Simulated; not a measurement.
**AlGaPH+ (doublet): one geometry, many settings**

Aim: run AlGaPH+ (doublet) at one geometry under a spread of methods and options, and see what each costs and gives.

Method: the settings change from run to run; program: unnamed code, Gaussian basis.

23 further runs of the same task are left out: 15 that didn't finish, 8 set aside as unsound or not needed.

## (1) The system

The geometry is a PBE0/def2-TZVP stationary point (not a proven minimum) of the parent state, kept for this charge and spin. No spin-orbit coupling is included. The filled d shell of Ga may be among the frozen orbitals whatever the setting's name suggests; the logs give the count.

4 atoms, charge 1, spin multiplicity 2.

Atoms are counted from 1 here; the program's logs count them from 0.

Bond lengths: Ga1–P3 2.369 Å, Al2–P3 2.109 Å, Al2–H4 1.579 Å. Angles: P3–Al2–H4 176.8°, Ga1–P3–Al2 94.6°.

As a file:

```xyz
4
charge 1, multiplicity 2
Ga    0.0000    0.2302    1.1965
Al    0.0000    0.5781   -2.0818
P     0.0000   -1.0792   -0.7782
H     0.0000    1.7623   -3.1262
```

## (2) CISD/cc-pVDZ

Input file in.yaml:

```yaml
crystal:
  periodic: [false, false, false]
  atoms:
    - {symbol: Ga, position_ang: [0.000000, 0.230226, 1.196497]}
    - {symbol: Al, position_ang: [0.000000, 0.578079, -2.081776]}
    - {symbol: P, position_ang: [0.000000, -1.079166, -0.778166]}
    - {symbol: H, position_ang: [0.000000, 1.762314, -3.126240]}
basis:
  gaussian: {orbitals: cc-pVDZ}
total_charge: 1
magnetization: {spin_polarized: false, initial_magnetization: 1}
correlation: {active_space: {ras: {orbitals: [5, 1, 38], electrons: 11, max_holes: 2, max_particles: 2}, fixed_orbitals: true}}
scf: {lower_state_search: off}
output: {forces: true}
```

On the command line:

```console
$ dft run in.yaml --threads 1 --pin off --events-out ev --progress --plain --max-ram 2393MiB
```

Output:

```text
Functional definition: HF
  name "HF"
  cite "Fock, Z. Phys. 61, 126 (1930) doi:10.1007/BF01340294"
  parent pbe
  exchange = exact_x
  correlation = 0
these checks for a lower state are left out or cut short: starts, cluster_reference, orbital_swaps, neighbouring_geometries, increment
740 factors; integrals over basis functions are off by at most 8.6e-4 eV
mean field evaluation 1: about -68194.2308 eV, gradient 2.4e1 eV
mean field evaluation 2: about -68194.2375 eV, gradient 2.4e1 eV
mean field evaluation 4: about -68197.2392 eV, gradient 1.7e0 eV
mean field evaluation 8: about -68197.2748 eV, gradient 2.3e-2 eV
mean field -68197.27481996 eV, -2506.2036238603 hartree, gradient 1.3e-6 eV, S^2 0.750000; 0 other end points of the search recorded, 0 dependent functions left out
reference -68197.27481996 eV, -2506.2036238603 hartree; 30, 29 occupied and 38, 39 virtual orbitals, 740 factors
state -68202.88342591 eV, -2506.4097363274 hartree
the calculation of the forces begins
mean field evaluation 16: about -68197.2748 eV, gradient 1.3e-6 eV
Total energy: -68202.88342591 eV, -2506.4097363274 hartree
Atom 0 at     0.000000     0.230226     1.196497 Å, force    -0.000000    -0.193424    -0.318649 eV/Å
Atom 1 at     0.000000     0.578079    -2.081776 Å, force    -0.000000     1.771297    -1.322302 eV/Å
Atom 2 at     0.000000    -1.079166    -0.778166 Å, force     0.000000    -1.332429     1.467131 eV/Å
Atom 3 at     0.000000     1.762314    -3.126240 Å, force     0.000000    -0.245443     0.173820 eV/Å
Dipole moment:     0.000000     0.504064    -0.303743 e Å
Checks for a lower state left out: starts, cluster_reference, orbital_swaps, neighbouring_geometries, increment
```

It took 8.5 s on 1 thread of Arm Neoverse V1, shared host.

From the report: 49,580 determinants.

## (3) BCCD on ROHF/6-31G

Input file in.yaml:

```yaml
crystal:
  periodic: [false, false, false]
  atoms:
    - {symbol: Ga, position_ang: [0.000000, 0.230226, 1.196497]}
    - {symbol: Al, position_ang: [0.000000, 0.578079, -2.081776]}
    - {symbol: P, position_ang: [0.000000, -1.079166, -0.778166]}
    - {symbol: H, position_ang: [0.000000, 1.762314, -3.126240]}
basis:
  gaussian: {orbitals: 6-31G}
total_charge: 1
magnetization: {spin_polarized: false, initial_magnetization: 1}
correlation: {method: bccd, electrons: outside_noble_gas}
accuracy: high
scf: {lower_state_search: full}
```

The command is unchanged.

Output, shortened:

```text
Functional definition: HF
  name "HF"
  cite "Fock, Z. Phys. 61, 126 (1930) doi:10.1007/BF01340294"
  parent pbe
[...]
1067 factors; integrals over basis functions are off by at most 1.2e-8 eV
[...]
mean field -68186.95053515 eV, -2505.8242133918 hartree, gradient 3.3e-8 eV, S^2 0.750000; 17 other end points of the search recorded, 0 dependent functions left out
[...]
determinant -68186.95053515 eV, -2505.8242133918 hartree, with singles and doubles -68190.69884814 eV, -2505.9619613535 hartree
determinant -68186.66410784 eV, -2505.8136873822 hartree, with singles and doubles -68190.12280168 eV, -2505.9407920365 hartree
determinant -68183.92678851 eV, -2505.7130927523 hartree, with singles and doubles -68187.67412349 eV, -2505.8508047728 hartree
24 core orbitals not correlated: weight in the atoms' cores, before any rotation towards them, 0.997 or more for the frozen orbitals, at most 0.002 for the correlated occupied ones
reference -68186.95053515 eV, -2505.8242133918 hartree; 6, 5 occupied and 27, 28 virtual orbitals, 1067 factors
second order -3.01535335 eV of doubles, -0.09330865 eV of singles
cycle   1  -3.73333323 eV  change   -4.6e-2 eV  update   2.5e-2
[...]
cycle  27  -3.73124574 eV  change   1.1e-10 eV  update  9.0e-10
Total energy: -68190.68178089 eV, -2505.9613341436 hartree
```

Run time: 16 s. Hardware: 1 thread of Arm Neoverse V1, shared host.

From the report: correlation -3.7312 eV; largest double amplitude 0.07.

## (4) CISD/cc-pVDZ

Edit in.yaml of step 3 so:

```diff
@@ -8,7 +8,6 @@
 basis:
-  gaussian: {orbitals: 6-31G}
+  gaussian: {orbitals: cc-pVDZ}
 total_charge: 1
 magnetization: {spin_polarized: false, initial_magnetization: 1}
-correlation: {method: bccd, electrons: outside_noble_gas}
+correlation: {active_space: {ras: {orbitals: [5, 1, 38], electrons: 11, max_holes: 2, max_particles: 2}, fixed_orbitals: true}}
 accuracy: high
-scf: {lower_state_search: full}
```

Same command.

Output:

```text
Functional definition: HF
  name "HF"
  cite "Fock, Z. Phys. 61, 126 (1930) doi:10.1007/BF01340294"
  parent pbe
  exchange = exact_x
  correlation = 0
1420 factors; integrals over basis functions are off by at most 4.4e-9 eV
mean field evaluation 1: about -68194.2289 eV, gradient 2.4e1 eV
mean field evaluation 2: about -68194.2378 eV, gradient 2.4e1 eV
mean field evaluation 4: about -68197.2391 eV, gradient 1.7e0 eV
mean field evaluation 8: about -68197.2749 eV, gradient 2.4e-2 eV
mean field evaluation 16: about -68196.1098 eV, gradient 1.2e1 eV
mean field evaluation 32: about -68197.0545 eV, gradient 4.5e0 eV
mean field -68197.27493171 eV, -2506.2036279670 hartree, gradient 2.2e-8 eV, S^2 0.750000; 8 other end points of the search recorded, 0 dependent functions left out
reference -68197.27493171 eV, -2506.2036279670 hartree; 30, 29 occupied and 38, 39 virtual orbitals, 1420 factors
state -68202.88353912 eV, -2506.4097404877 hartree
Total energy: -68202.88353912 eV, -2506.4097404877 hartree
```

It took 10 s on 1 thread of Arm Neoverse V1, shared host.

From the report: 49,580 determinants.

## (5) BCCD(T)/cc-pVDZ

Edit in.yaml of step 4 so:

```diff
@@ -11,3 +11,3 @@
 magnetization: {spin_polarized: false, initial_magnetization: 1}
-correlation: {active_space: {ras: {orbitals: [5, 1, 38], electrons: 11, max_holes: 2, max_particles: 2}, fixed_orbitals: true}}
-accuracy: high
+hamiltonian: {xc: {name: r2SCAN}}
+correlation: {method: bccd_t, electrons: outside_noble_gas, diis_vectors: 12}
```

The command is unchanged.

Output, shortened:

```text
Functional definition: r2SCAN
  name "r2SCAN"
  cite "Furness, Kaplan, Ning, Perdew & Sun, J. Phys. Chem. Lett. 11, 8208 (2020) doi:10.1021/acs.jpclett.0c02405"
  cite "Furness, Kaplan, Ning, Perdew & Sun, J. Phys. Chem. Lett. 11, 9248 (2020) doi:10.1021/acs.jpclett.0c03077"
  parent r2scan
[...]
740 factors; integrals over basis functions are off by at most 8.6e-4 eV
[...]
mean field -68269.27848410 eV, -2508.8497097118 hartree, gradient 4.4e-6 eV, S^2 0.750000; 6 other end points of the search recorded, 0 dependent functions left out
[...]
24 core orbitals not correlated: weight in the atoms' cores, before any rotation towards them, 0.998 or more for the frozen orbitals, at most 0.001 for the correlated occupied ones
reference -68196.65075918 eV, -2506.1806900498 hartree; 6, 5 occupied and 38, 39 virtual orbitals, 740 factors
second order -5.66312230 eV of doubles, -0.33175444 eV of singles
cycle   1  -6.25384004 eV  change   -2.6e-1 eV  update   9.4e-2
[...]
cycle  12  -6.53807814 eV  change   -6.3e-6 eV  update   1.0e-5
perturbative correction -0.31497271 eV, -0.0115750335 hartree
Total energy: -68203.50381003 eV, -2506.4325350233 hartree
```

Wall time 38 s (1 thread of Arm Neoverse V1, shared host).

From the report: correlation -6.8531 eV; largest double amplitude 0.06.

## (6) NEVPT2(17,10)/6-31G

Edit in.yaml of step 5 so:

```diff
@@ -8,6 +8,7 @@
 basis:
-  gaussian: {orbitals: cc-pVDZ}
+  gaussian: {orbitals: 6-31G}
 total_charge: 1
 magnetization: {spin_polarized: false, initial_magnetization: 1}
-hamiltonian: {xc: {name: r2SCAN}}
-correlation: {method: bccd_t, electrons: outside_noble_gas, diis_vectors: 12}
+hamiltonian: {pseudopotentials: {relativity: none}}
+correlation: {method: sc_nevpt2, electrons: valence, active_space: {window: {electrons: 17, orbitals: 10}}}
+accuracy: high
```

The command is unchanged.

Output, shortened:

```text
Functional definition: HF
  name "HF"
  cite "Fock, Z. Phys. 61, 126 (1930) doi:10.1007/BF01340294"
  parent pbe
[...]
1067 factors; integrals over basis functions are off by at most 1.2e-8 eV
[...]
mean field -68186.95053515 eV, -2505.8242133918 hartree, gradient 3.3e-8 eV, S^2 0.750000; 8 other end points of the search recorded, 0 dependent functions left out
reference -68186.95053515 eV, -2505.8242133918 hartree; 30, 29 occupied and 27, 28 virtual orbitals, 1067 factors
state -68187.51324858 eV, -2505.8448927287 hartree
state -68187.51324858 eV, -2505.8448927287 hartree; corrected -68194.01832792 eV, -2506.0839499852 hartree
WARN: 4 active orbitals are nearly empty or full. The corrections depend on them more than the energy does, and are more stable in an active space without them
Total energy: -68194.01832792 eV, -2506.0839499852 hartree
```

Run time: 13 s. Hardware: 1 thread of Arm Neoverse V1, shared host.

From the report: 264 determinants; active occupations 2.00, 2.00, 2.00, 2.00, 2.00, 2.00, 2.00, 1.95, 1.00, 0.05. The report marks this result as in doubt.

## (7) BCCD(T) on UHF/STO-3G

Input file in.yaml:

```yaml
crystal:
  periodic: [false, false, false]
  atoms:
    - {symbol: Ga, position_ang: [0.000000, 0.230226, 1.196497]}
    - {symbol: Al, position_ang: [0.000000, 0.578079, -2.081776]}
    - {symbol: P, position_ang: [0.000000, -1.079166, -0.778166]}
    - {symbol: H, position_ang: [0.000000, 1.762314, -3.126240]}
basis:
  gaussian: {orbitals: STO-3G}
total_charge: 1
magnetization: {spin_polarized: true, initial_magnetization: 1}
correlation: {method: bccd_t, electrons: all}
```

Same command.

Output, shortened:

```text
Functional definition: HF
  name "HF"
  cite "Fock, Z. Phys. 61, 126 (1930) doi:10.1007/BF01340294"
  parent pbe
[...]
374 factors; integrals over basis functions are off by at most 1.1e-4 eV
[...]
mean field -67412.15138590 eV, -2477.3508698343 hartree, gradient 2.3e-6 eV, S^2 1.725726; 39 other end points of the search recorded, 0 dependent functions left out
determinant -67412.15138590 eV, -2477.3508698343 hartree, with singles and doubles -67415.66445900 eV, -2477.4799728897 hartree
determinant -67412.02375773 eV, -2477.3461795857 hartree, with singles and doubles -67415.64088376 eV, -2477.4791065155 hartree
determinant -67412.02197698 eV, -2477.3461141442 hartree, with singles and doubles -67415.64057493 eV, -2477.4790951662 hartree
determinant -67411.38149112 eV, -2477.3225767232 hartree, with singles and doubles -67414.24403428 eV, -2477.4277732442 hartree
[...]
determinant -67409.20737911 eV, -2477.2426795804 hartree, with singles and doubles -67411.65350837 eV, -2477.3325731727 hartree
determinant -67408.96073272 eV, -2477.2336154930 hartree, with singles and doubles -67411.36590108 eV, -2477.3220037998 hartree
determinant -67412.15138590 eV, -2477.3508698343 hartree, with singles and doubles -67415.78298052 eV, -2477.4843284751 hartree
determinant -67412.02375773 eV, -2477.3461795857 hartree, with singles and doubles -67415.77038050 eV, -2477.4838654329 hartree
determinant -67412.02197698 eV, -2477.3461141442 hartree, with singles and doubles -67415.77256929 eV, -2477.4839458695 hartree
reference -67412.15138590 eV, -2477.3508698343 hartree; 30, 29 occupied and 7, 8 virtual orbitals, 374 factors
second order -2.27467495 eV of doubles, -0.00000000 eV of singles
cycle   1  -3.68013133 eV  change   -4.9e-2 eV  update   1.6e-1
[...]
cycle  32  -3.54204871 eV  change   -9.4e-6 eV  update   4.5e-5
perturbative correction -0.25843669 eV, -0.0094973730 hartree
Total energy: -67415.95187129 eV, -2477.4905350965 hartree
```

Run time: 1.7 min. Hardware: 1 thread of Arm Neoverse V1, shared host.

From the report: ⟨S²⟩ of the determinant 1.726 (pure doublet: 0.75); correlation -3.8005 eV; largest double amplitude 0.22. The determinant is far from a pure spin state, so its energy mixes those of several spin states (harmless only where they are near-degenerate, as at dissociation).

## (8) All runs side by side

Where basis and cores are those of an earlier UCCSDT(Q)/cc-pVDZ run (-68203.8849 eV), and the state is the same kind, the miss against it is given. † marks a result that the program doubts.

```csv
level,correlated,functions,energy (eV),from UCCSDT(Q) (meV),time
CISD/cc-pVDZ,outside noble gas,68,-68202.8834,1001.5,8.5 s
BCCD on ROHF/6-31G,outside noble gas,57,-68190.6818,,16 s
CISD/cc-pVDZ,outside noble gas,68,-68202.8835,1001.4,10 s
BCCD(T)/cc-pVDZ (on r2SCAN orbitals),outside noble gas,68,-68203.5038,381.1,38 s
"NEVPT2(17,10)/6-31G †",valence,57,-68194.0183,,13 s
BCCD(T) on UHF/STO-3G,all,37,-67415.9519,,1.7 min
```

## (9) Results

| quantity | value |
| --- | --- |
| runs | 6 |
| quickest | CISD/cc-pVDZ, 8.5 s |
| slowest | BCCD(T) on UHF/STO-3G, 1.7 min |

In words: Total energies in different bases, with other cores or another treatment of relativity can't be set against each other. BCCD(T) on UHF/STO-3G took 12 times as long as CISD/cc-pVDZ; the jobs differ in more than the method. Among the correlated runs with a miss given, it spans +381 to +1001 meV. Cores frozen from Kohn-Sham orbitals shift the total energy.
